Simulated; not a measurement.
# BeGaH (singlet): correlated methods under varied settings at distance Ga1–Be2 = 6.871 Å

Aim: run BeGaH (singlet) at one geometry under a spread of methods and options, and see what each costs and gives.

The runs use an electronic-structure code, Gaussian basis; the settings change from run to run.

31 further runs of the same task are left out: 10 for a known fault of the program, 16 that didn't finish, 5 set aside as unsound or not needed.

## Step 1: The system

The geometry derives from a PBE0/def2-TZVP stationary point (not a proven minimum). One bond is set to the value named and the two fragments are kept rigid. No spin-orbit coupling is included. The filled d shell of Ga may be among the frozen orbitals whatever the setting's name suggests; the logs give the count.

3 atoms, charge 0, spin multiplicity 1.

Atoms are counted from 1 here; the program's logs count them from 0.

Bond lengths: Be2–H3 1.359 Å.

## Step 2: BCCD on RHF/cc-pVDZ

Contents of in.yaml:

```yaml
crystal:
  periodic: [false, false, false]
  atoms:
    - {symbol: Ga, position_ang: [0.000000, 0.000000, 5.033790]}
    - {symbol: Be, position_ang: [0.000000, 0.000000, -1.837210]}
    - {symbol: H, position_ang: [0.000000, 0.000000, -3.196580]}
basis:
  gaussian: {orbitals: cc-pVDZ}
magnetization: {spin_polarized: false}
correlation: {method: bccd, electrons: valence, diis_vectors: 1}
accuracy: high
```

The run is started by

```console
$ dft run in.yaml --threads 1 --pin off --events-out ev --progress --plain --max-ram 2393MiB
```

What it wrote:

```text
Functional definition: HF
  name "HF"
  cite "Fock, Z. Phys. 61, 126 (1930) doi:10.1007/BF01340294"
  parent pbe
  exchange = exact_x
  correlation = 0
817 factors; integrals over basis functions are off by at most 3.9e-8 eV
mean field evaluation 1: about -52739.8427 eV, gradient 1.0e1 eV
mean field evaluation 2: about -52739.9080 eV, gradient 1.0e1 eV
mean field evaluation 4: about -52740.5192 eV, gradient 6.3e0 eV
mean field evaluation 8: about -52742.1290 eV, gradient 7.2e-1 eV
mean field evaluation 16: about -52742.1343 eV, gradient 3.4e-4 eV
mean field evaluation 32: about -52742.1338 eV, gradient 2.0e-1 eV
mean field evaluation 64: about -52741.9541 eV, gradient 4.6e-1 eV
mean field evaluation 96: about -52741.8763 eV, gradient 4.2e0 eV
mean field evaluation 128: about -52741.6961 eV, gradient 1.0e-1 eV
mean field evaluation 160: about -52737.6923 eV, gradient 2.1e-3 eV
mean field evaluation 192: about -52717.9469 eV, gradient 3.9e-4 eV
mean field -52742.13433677 eV, -1938.2376869736 hartree, gradient 1.2e-8 eV, S^2 0.000000; 7 other end points of the search recorded, 0 dependent functions left out; unrestricted orbitals would lower it
mean field evaluation 224: about -52741.9726 eV, gradient 4.7e-1 eV
mean field evaluation 256: about -52742.1343 eV, gradient 1.6e-2 eV
mean field evaluation 288: about -52744.9724 eV, gradient 4.4e-2 eV
mean field evaluation 320: about -52741.4948 eV, gradient 2.6e0 eV
mean field evaluation 352: about -52744.9744 eV, gradient 4.0e-2 eV
mean field evaluation 384: about -52744.9757 eV, gradient 9.3e-2 eV
mean field evaluation 416: about -52744.8811 eV, gradient 3.7e-1 eV
determinant -52742.13433677 eV, -1938.2376869736 hartree, with singles and doubles -52746.74440153 eV, -1938.4071037288 hartree
determinant -52741.69623102 eV, -1938.2215868843 hartree, with singles and doubles -52746.52383541 eV, -1938.3989980735 hartree
determinant -52742.13433677 eV, -1938.2376869736 hartree, with singles and doubles -52747.28832351 eV, -1938.4270924929 hartree
determinant -52741.69623102 eV, -1938.2215868843 hartree, with singles and doubles -52747.25828808 eV, -1938.4259887113 hartree
unrestricted determinant -52744.97590374 eV, -1938.3421126336 hartree, S^2 1.0121
9 core orbitals not correlated, not the lowest: weight in the atoms' cores, before any rotation towards them, 1.000 or more for the frozen orbitals, at most 0.000 for the correlated occupied ones
reference -52742.13433677 eV, -1938.2376869736 hartree; 9, 9 occupied and 28, 28 virtual orbitals, 817 factors
second order -3.77893826 eV of doubles, -0.00000000 eV of singles
cycle   1  -5.18661402 eV  change   -3.3e-2 eV  update   2.6e-1
cycle   2  -5.18850699 eV  change   -1.9e-3 eV  update   1.5e-1
cycle   3  -5.19686082 eV  change   -8.4e-3 eV  update   1.1e-1
cycle   4  -5.18820773 eV  change    8.7e-3 eV  update   6.8e-2
cycle   5  -5.19254823 eV  change   -4.3e-3 eV  update   4.9e-2
cycle   6  -5.18279657 eV  change    9.8e-3 eV  update   7.1e-3
cycle   7  -5.15516818 eV  change    2.8e-2 eV  update   5.1e-3
cycle   8  -5.15177982 eV  change    3.4e-3 eV  update   8.1e-4
cycle   9  -5.15172672 eV  change    5.3e-5 eV  update   4.5e-4
cycle  10  -5.15152557 eV  change    2.0e-4 eV  update   2.6e-4
cycle  11  -5.15137726 eV  change    1.5e-4 eV  update   1.7e-4
cycle  12  -5.15130492 eV  change    7.2e-5 eV  update   1.1e-4
cycle  13  -5.15124241 eV  change    6.3e-5 eV  update   7.4e-5
cycle  14  -5.15119477 eV  change    4.8e-5 eV  update   5.1e-5
cycle  15  -5.15115103 eV  change    4.4e-5 eV  update   3.4e-5
cycle  16  -5.15113003 eV  change    2.1e-5 eV  update   2.5e-5
cycle  17  -5.15111074 eV  change    1.9e-5 eV  update   1.7e-5
cycle  18  -5.15109527 eV  change    1.5e-5 eV  update   1.3e-5
cycle  19  -5.15108079 eV  change    1.4e-5 eV  update   8.8e-6
cycle  20  -5.15107429 eV  change    6.5e-6 eV  update   6.7e-6
cycle  21  -5.15106790 eV  change    6.4e-6 eV  update   4.8e-6
cycle  22  -5.15106362 eV  change    4.3e-6 eV  update   3.7e-6
cycle  23  -5.15105955 eV  change    4.1e-6 eV  update   2.5e-6
cycle  24  -5.15105715 eV  change    2.4e-6 eV  update   2.1e-6
cycle  25  -5.15105483 eV  change    2.3e-6 eV  update   1.5e-6
cycle  26  -5.15105356 eV  change    1.3e-6 eV  update   1.2e-6
cycle  27  -5.15105252 eV  change    1.0e-6 eV  update   8.3e-7
cycle  28  -5.15105238 eV  change    1.4e-7 eV  update   6.0e-7
cycle  29  -5.15105211 eV  change    2.7e-7 eV  update   4.2e-7
cycle  30  -5.15105221 eV  change   -1.0e-7 eV  update   3.2e-7
cycle  31  -5.15105065 eV  change    1.6e-6 eV  update   5.9e-7
cycle  32  -5.15104994 eV  change    7.1e-7 eV  update   4.2e-7
cycle  33  -5.15104937 eV  change    5.7e-7 eV  update   2.8e-7
cycle  34  -5.15104907 eV  change    2.9e-7 eV  update   2.3e-7
cycle  35  -5.15104881 eV  change    2.7e-7 eV  update   1.6e-7
cycle  36  -5.15104865 eV  change    1.5e-7 eV  update   1.3e-7
cycle  37  -5.15104851 eV  change    1.4e-7 eV  update   9.3e-8
cycle  38  -5.15104843 eV  change    7.9e-8 eV  update   7.6e-8
cycle  39  -5.15104836 eV  change    7.3e-8 eV  update   5.6e-8
cycle  40  -5.15104832 eV  change    4.3e-8 eV  update   4.6e-8
cycle  41  -5.15104828 eV  change    3.9e-8 eV  update   3.4e-8
cycle  42  -5.15104826 eV  change    2.3e-8 eV  update   2.8e-8
cycle  43  -5.15104824 eV  change    2.1e-8 eV  update   2.1e-8
cycle  44  -5.15104822 eV  change    1.2e-8 eV  update   1.8e-8
cycle  45  -5.15104821 eV  change    1.1e-8 eV  update   1.4e-8
cycle  46  -5.15104820 eV  change    6.8e-9 eV  update   1.1e-8
cycle  47  -5.15104820 eV  change    5.9e-9 eV  update   8.8e-9
cycle  48  -5.15104820 eV  change    3.6e-9 eV  update   7.3e-9
cycle  49  -5.15104819 eV  change    3.2e-9 eV  update   5.8e-9
cycle  50  -5.15104819 eV  change    1.9e-9 eV  update   4.8e-9
cycle  51  -5.15104819 eV  change    1.7e-9 eV  update   3.8e-9
cycle  52  -5.15104819 eV  change    1.0e-9 eV  update   3.1e-9
cycle  53  -5.15104819 eV  change   9.1e-10 eV  update   2.5e-9
cycle  54  -5.15104819 eV  change   5.4e-10 eV  update   2.1e-9
cycle  55  -5.15104819 eV  change   4.9e-10 eV  update   1.7e-9
cycle  56  -5.15104819 eV  change   2.7e-10 eV  update   1.4e-9
cycle  57  -5.15104818 eV  change   2.6e-10 eV  update   1.1e-9
cycle  58  -5.15104818 eV  change   1.5e-10 eV  update  9.2e-10
cycle  59  -5.15104818 eV  change   1.4e-10 eV  update  7.4e-10
WARN: these amplitudes may be one of several solutions (largest doubles amplitude 0.83, level shift 5.24 eV)
Total energy: -52747.28538495 eV, -1938.4269845029 hartree
```

Run time: 9 s. Hardware: 1 thread of Arm Neoverse V1, shared host.

From the report: correlation -5.1510 eV; largest double amplitude 0.83. The report flags that the cluster equations may have other roots.

## Step 3: CCSD on UHF/cc-pVDZ

Edit in.yaml of step 2 so:

```diff
@@ -8,4 +8,5 @@
   gaussian: {orbitals: cc-pVDZ}
-magnetization: {spin_polarized: false}
-correlation: {method: bccd, electrons: valence, diis_vectors: 1}
+magnetization: {spin_polarized: true, initial_magnetization: 0}
+correlation: {method: ccsd, electrons: outside_noble_gas}
 accuracy: high
+output: {forces: true}
```

Same command.

What it wrote:

```text
Functional definition: HF
  name "HF"
  cite "Fock, Z. Phys. 61, 126 (1930) doi:10.1007/BF01340294"
  parent pbe
  exchange = exact_x
  correlation = 0
817 factors; integrals over basis functions are off by at most 3.9e-8 eV
mean field evaluation 1: about -52739.8427 eV, gradient 7.0e0 eV
mean field evaluation 2: about -52739.9080 eV, gradient 7.1e0 eV
mean field evaluation 4: about -52740.5192 eV, gradient 4.5e0 eV
mean field evaluation 8: about -52742.1290 eV, gradient 5.1e-1 eV
mean field evaluation 16: about -52742.1343 eV, gradient 2.4e-4 eV
mean field evaluation 32: about -52742.1662 eV, gradient 5.1e-1 eV
mean field evaluation 64: about -52743.2935 eV, gradient 4.0e0 eV
mean field evaluation 96: about -52742.1343 eV, gradient 1.5e-7 eV
mean field evaluation 128: about -52741.6962 eV, gradient 3.1e-5 eV
mean field evaluation 160: about -52742.3001 eV, gradient 2.4e-1 eV
mean field evaluation 192: about -52744.9759 eV, gradient 2.0e-7 eV
mean field evaluation 224: about -52744.9682 eV, gradient 6.5e-2 eV
mean field evaluation 256: about -52744.1529 eV, gradient 3.6e0 eV
mean field evaluation 288: about -52744.9741 eV, gradient 4.3e-2 eV
mean field evaluation 320: about -52743.9108 eV, gradient 6.2e0 eV
mean field evaluation 352: about -52743.1667 eV, gradient 7.8e0 eV
mean field evaluation 384: about -52744.9759 eV, gradient 4.0e-3 eV
mean field evaluation 416: about -52744.9759 eV, gradient 2.6e-2 eV
mean field evaluation 448: about -52742.3219 eV, gradient 2.9e-4 eV
mean field evaluation 480: about -52742.2999 eV, gradient 4.8e-1 eV
mean field evaluation 512: about -52742.3508 eV, gradient 4.8e-2 eV
mean field evaluation 544: about -52742.3508 eV, gradient 1.3e-2 eV
mean field evaluation 576: about -52742.3219 eV, gradient 4.2e-3 eV
mean field evaluation 608: about -52742.3193 eV, gradient 2.7e-4 eV
mean field evaluation 640: about -52738.0222 eV, gradient 7.6e0 eV
mean field evaluation 672: about -52744.6956 eV, gradient 2.9e0 eV
mean field evaluation 704: about -52742.3463 eV, gradient 2.5e-1 eV
mean field evaluation 736: about -52742.3219 eV, gradient 3.7e-2 eV
mean field evaluation 768: about -52742.3193 eV, gradient 1.1e-2 eV
mean field evaluation 800: about -52739.6925 eV, gradient 2.7e-1 eV
mean field evaluation 832: about -52739.6861 eV, gradient 8.4e-2 eV
mean field evaluation 864: about -52738.4788 eV, gradient 3.9e0 eV
mean field evaluation 896: about -52738.7064 eV, gradient 5.6e-3 eV
mean field evaluation 928: about -52738.6992 eV, gradient 2.7e-1 eV
mean field evaluation 960: about -52738.4309 eV, gradient 1.1e-1 eV
mean field evaluation 992: about -52739.8349 eV, gradient 9.0e0 eV
mean field evaluation 1024: about -52741.9291 eV, gradient 3.7e-1 eV
mean field evaluation 1056: about -52742.3219 eV, gradient 6.9e-4 eV
mean field evaluation 1088: about -52742.3192 eV, gradient 6.3e-2 eV
mean field evaluation 1120: about -52742.3508 eV, gradient 3.5e-4 eV
mean field evaluation 1152: about -52739.6859 eV, gradient 4.1e-2 eV
mean field evaluation 1184: about -52744.9722 eV, gradient 4.3e-1 eV
mean field evaluation 1216: about -52742.1431 eV, gradient 2.1e0 eV
mean field evaluation 1248: about -52742.3207 eV, gradient 4.0e-3 eV
mean field evaluation 1280: about -52742.3193 eV, gradient 2.4e-3 eV
mean field evaluation 1312: about -52742.3148 eV, gradient 6.0e-1 eV
mean field evaluation 1344: about -52742.3215 eV, gradient 5.6e-3 eV
mean field evaluation 1376: about -52740.7570 eV, gradient 6.7e-1 eV
mean field evaluation 1408: about -52740.5276 eV, gradient 6.9e0 eV
mean field evaluation 1440: about -52744.9591 eV, gradient 4.9e-1 eV
mean field evaluation 1472: about -52744.9681 eV, gradient 4.4e-3 eV
mean field evaluation 1504: about -52742.3191 eV, gradient 5.8e-2 eV
mean field evaluation 1536: about -52742.3219 eV, gradient 2.2e-3 eV
mean field evaluation 1568: about -52741.6284 eV, gradient 3.1e0 eV
mean field evaluation 1600: about -52742.0779 eV, gradient 1.4e0 eV
mean field evaluation 1632: about -52742.3138 eV, gradient 3.9e-1 eV
mean field evaluation 1664: about -52739.4870 eV, gradient 2.7e0 eV
mean field evaluation 1696: about -52739.5536 eV, gradient 1.1e0 eV
mean field evaluation 1728: about -52744.9757 eV, gradient 9.2e-2 eV
mean field evaluation 1760: about -52742.3219 eV, gradient 7.4e-3 eV
mean field evaluation 1792: about -52742.3508 eV, gradient 1.1e-3 eV
mean field evaluation 1824: about -52739.6874 eV, gradient 2.5e-1 eV
mean field -52744.97590374 eV, -1938.3421126339 hartree, gradient 1.8e-8 eV, S^2 1.012064; 23 other end points of the search recorded, 0 dependent functions left out
determinant -52744.97590374 eV, -1938.3421126339 hartree, with singles and doubles -52747.19829838 eV, -1938.4237841304 hartree
determinant -52744.96812558 eV, -1938.3418267917 hartree, with singles and doubles -52747.19198326 eV, -1938.4235520541 hartree
determinant -52742.35084937 eV, -1938.2456436650 hartree, with singles and doubles -52744.65472463 eV, -1938.3303095190 hartree
determinant -52742.32193992 eV, -1938.2445812624 hartree, with singles and doubles -52744.62611524 eV, -1938.3292581434 hartree
determinant -52742.31927956 eV, -1938.2444834958 hartree, with singles and doubles -52744.62353721 eV, -1938.3291634026 hartree
determinant -52741.92453969 eV, -1938.2299770732 hartree, with singles and doubles -52746.12912265 eV, -1938.3844926468 hartree
determinant -52744.97590374 eV, -1938.3421126339 hartree, with singles and doubles -52747.19964151 eV, -1938.4238334895 hartree
determinant -52744.96812558 eV, -1938.3418267917 hartree, with singles and doubles -52747.19314078 eV, -1938.4235945919 hartree
determinant -52742.13433677 eV, -1938.2376869736 hartree, with singles and doubles -52746.29641964 eV, -1938.3906406980 hartree
determinant -52741.69623102 eV, -1938.2215868843 hartree, with singles and doubles -52746.07494777 eV, -1938.3825017567 hartree
15 core orbitals not correlated: weight in the atoms' cores, before any rotation towards them, 1.000 or more for the frozen orbitals, at most 0.000 for the correlated occupied ones
reference -52744.97590374 eV, -1938.3421126339 hartree; 3, 3 occupied and 28, 28 virtual orbitals, 817 factors
second order -1.53738453 eV of doubles, -0.00000000 eV of singles
cycle   1  -2.22374066 eV  change   -2.9e-6 eV  update   3.5e-6
cycle   2  -2.22374186 eV  change   -1.2e-6 eV  update   2.6e-6
cycle   3  -2.22374362 eV  change   -1.8e-6 eV  update   2.0e-6
cycle   4  -2.22374345 eV  change    1.7e-7 eV  update   1.3e-6
cycle   5  -2.22374323 eV  change    2.2e-7 eV  update   1.1e-6
cycle   6  -2.22374330 eV  change   -7.4e-8 eV  update   9.3e-7
cycle   7  -2.22374345 eV  change   -1.5e-7 eV  update   7.7e-7
cycle   8  -2.22374314 eV  change    3.1e-7 eV  update   4.9e-7
cycle   9  -2.22374314 eV  change    1.1e-9 eV  update   2.3e-7
cycle  10  -2.22374324 eV  change   -1.0e-7 eV  update   8.8e-8
cycle  11  -2.22374327 eV  change   -3.0e-8 eV  update   4.5e-8
cycle  12  -2.22374330 eV  change   -3.2e-8 eV  update   2.7e-8
cycle  13  -2.22374331 eV  change  -8.5e-10 eV  update   1.9e-8
cycle  14  -2.22374338 eV  change   -7.1e-8 eV  update   5.5e-8
cycle  15  -2.22374341 eV  change   -3.4e-8 eV  update   2.2e-8
cycle  16  -2.22374341 eV  change   -3.3e-9 eV  update   6.0e-9
cycle  17  -2.22374341 eV  change   2.1e-10 eV  update   2.1e-9
cycle  18  -2.22374341 eV  change  -2.3e-11 eV  update  9.7e-10
cycle  19  -2.22374341 eV  change  -1.6e-10 eV  update  5.5e-10
the calculation of the forces begins
Total energy: -52747.19964716 eV, -1938.4238336970 hartree
Atom 0 at     0.000000     0.000000     5.033790 Å, force     0.000000    -0.000000    -0.003414 eV/Å
Atom 1 at     0.000000     0.000000    -1.837210 Å, force    -0.000000     0.000000    -0.020325 eV/Å
Atom 2 at     0.000000     0.000000    -3.196580 Å, force     0.000000    -0.000000     0.023739 eV/Å
Dipole moment:     0.000000    -0.000000     0.031906 e Å
```

Run time: 24 s. Hardware: 1 thread of Arm Neoverse V1, shared host.

From the report: ⟨S²⟩ of the determinant 1.012 (pure singlet: 0.00); correlation -2.2237 eV; T1 0.013; largest double amplitude 0.09. The determinant is far from a pure spin state, so its energy mixes those of several spin states (harmless only where they are near-degenerate, as at dissociation).

## Step 4: BCCD(T) on RHF/aug-cc-pVDZ

Contents of in.yaml:

```yaml
crystal:
  periodic: [false, false, false]
  atoms:
    - {symbol: Ga, position_ang: [0.000000, 0.000000, 5.033790]}
    - {symbol: Be, position_ang: [0.000000, 0.000000, -1.837210]}
    - {symbol: H, position_ang: [0.000000, 0.000000, -3.196580]}
basis:
  gaussian: {orbitals: aug-cc-pVDZ}
magnetization: {spin_polarized: false}
correlation: {method: bccd_t, electrons: outside_noble_gas}
output: {forces: true}
```

The command is unchanged.

What it wrote:

```text
Functional definition: HF
  name "HF"
  cite "Fock, Z. Phys. 61, 126 (1930) doi:10.1007/BF01340294"
  parent pbe
  exchange = exact_x
  correlation = 0
703 factors; integrals over basis functions are off by at most 1.1e-3 eV
mean field evaluation 1: about -52740.1278 eV, gradient 9.9e0 eV
mean field evaluation 2: about -52740.1819 eV, gradient 1.0e1 eV
mean field evaluation 4: about -52740.9140 eV, gradient 6.3e0 eV
mean field evaluation 8: about -52742.3427 eV, gradient 1.3e0 eV
mean field evaluation 16: about -52742.3627 eV, gradient 2.0e-3 eV
mean field evaluation 32: about -52742.3623 eV, gradient 1.8e-1 eV
mean field evaluation 64: about -52742.0719 eV, gradient 6.3e-1 eV
mean field evaluation 96: about -52742.0962 eV, gradient 2.8e0 eV
mean field evaluation 128: about -52741.6355 eV, gradient 4.2e0 eV
mean field evaluation 160: about -52741.8206 eV, gradient 1.4e-3 eV
mean field evaluation 192: about -52737.4197 eV, gradient 4.0e-1 eV
mean field evaluation 224: about -52738.0476 eV, gradient 1.3e0 eV
mean field evaluation 256: about -52738.0438 eV, gradient 4.9e-3 eV
mean field -52742.36268448 eV, -1938.2460785970 hartree, gradient 1.7e-6 eV, S^2 0.000000; 8 other end points of the search recorded, 0 dependent functions left out; unrestricted orbitals would lower it
mean field evaluation 288: about -52744.9223 eV, gradient 8.9e-2 eV
mean field evaluation 320: about -52742.3610 eV, gradient 2.5e-1 eV
mean field evaluation 352: about -52742.3856 eV, gradient 4.5e-1 eV
mean field evaluation 384: about -52744.9875 eV, gradient 9.6e-1 eV
mean field evaluation 416: about -52744.2542 eV, gradient 4.4e0 eV
mean field evaluation 448: about -52743.1201 eV, gradient 5.3e0 eV
mean field evaluation 480: about -52745.0065 eV, gradient 4.4e-3 eV
mean field evaluation 512: about -52741.6905 eV, gradient 5.8e0 eV
determinant -52742.36268448 eV, -1938.2460785970 hartree, with singles and doubles -52746.43284945 eV, -1938.3956544011 hartree
determinant -52741.82056989 eV, -1938.2261562535 hartree, with singles and doubles -52746.15895090 eV, -1938.3855888149 hartree
determinant -52742.36268448 eV, -1938.2460785970 hartree, with singles and doubles -52746.92702917 eV, -1938.4138151709 hartree
determinant -52741.82056989 eV, -1938.2261562535 hartree, with singles and doubles -52746.89862052 eV, -1938.4127711721 hartree
mean field evaluation 544: about -52742.3627 eV, gradient 8.5e-7 eV
unrestricted determinant -52745.01601311 eV, -1938.3435866260 hartree, S^2 1.0147
15 core orbitals not correlated: weight in the atoms' cores, before any rotation towards them, 1.000 or more for the frozen orbitals, at most 0.000 for the correlated occupied ones
reference -52742.36268448 eV, -1938.2460785970 hartree; 3, 3 occupied and 50, 50 virtual orbitals, 703 factors
second order -3.09002797 eV of doubles, -0.00000000 eV of singles
cycle   1  -4.57817560 eV  change   -1.4e-2 eV  update   3.1e-1
cycle   2  -4.54477181 eV  change    3.3e-2 eV  update   2.2e-1
cycle   3  -4.54472943 eV  change    4.2e-5 eV  update   2.0e-1
cycle   4  -4.54777691 eV  change   -3.0e-3 eV  update   1.6e-1
cycle   5  -4.55474817 eV  change   -7.0e-3 eV  update   1.4e-1
cycle   6  -4.55748245 eV  change   -2.7e-3 eV  update   1.1e-1
cycle   7  -4.56280204 eV  change   -5.3e-3 eV  update   9.4e-2
cycle   8  -4.56350079 eV  change   -7.0e-4 eV  update   7.6e-2
cycle   9  -4.56695170 eV  change   -3.5e-3 eV  update   6.5e-2
cycle  10  -4.56663954 eV  change    3.1e-4 eV  update   5.3e-2
cycle  11  -4.57306563 eV  change   -6.4e-3 eV  update   4.5e-2
cycle  12  -4.57248016 eV  change    5.9e-4 eV  update   1.7e-3
cycle  13  -4.57084694 eV  change    1.6e-3 eV  update   7.3e-4
cycle  14  -4.56983999 eV  change    1.0e-3 eV  update   4.0e-4
cycle  15  -4.56910770 eV  change    7.3e-4 eV  update   1.6e-4
cycle  16  -4.56922679 eV  change   -1.2e-4 eV  update   7.7e-5
cycle  17  -4.56932744 eV  change   -1.0e-4 eV  update   4.7e-5
cycle  18  -4.56938722 eV  change   -6.0e-5 eV  update   2.5e-5
cycle  19  -4.56943590 eV  change   -4.9e-5 eV  update   1.2e-5
cycle  20  -4.56943359 eV  change    2.3e-6 eV  update   1.9e-6
cycle  21  -4.56943581 eV  change   -2.2e-6 eV  update   8.4e-7
cycle  22  -4.56943491 eV  change    9.0e-7 eV  update   4.2e-7
cycle  23  -4.56943724 eV  change   -2.3e-6 eV  update   6.4e-7
cycle  24  -4.56943851 eV  change   -1.3e-6 eV  update   3.6e-7
cycle  25  -4.56943921 eV  change   -7.1e-7 eV  update   1.3e-7
cycle  26  -4.56943940 eV  change   -1.8e-7 eV  update   5.2e-8
perturbative correction -0.46761130 eV, -0.0171843981 hartree
WARN: these amplitudes may be one of several solutions (largest doubles amplitude 0.80, level shift 3.85 eV)
the calculation of the forces begins
Total energy: -52747.39973517 eV, -1938.4311867957 hartree
Atom 0 at     0.000000     0.000000     5.033790 Å, force    -0.000000    -0.000000     0.048055 eV/Å
Atom 1 at     0.000000     0.000000    -1.837210 Å, force     0.000000     0.000000    -0.053805 eV/Å
Atom 2 at     0.000000     0.000000    -3.196580 Å, force    -0.000000     0.000000     0.005751 eV/Å
Dipole moment:     0.000000    -0.000000    -0.036934 e Å
```

It took 16 s on 1 thread of Arm Neoverse V1, shared host.

From the report: correlation -5.0371 eV; largest double amplitude 0.80. The report flags that the cluster equations may have other roots.

[end of part 1 of 2]
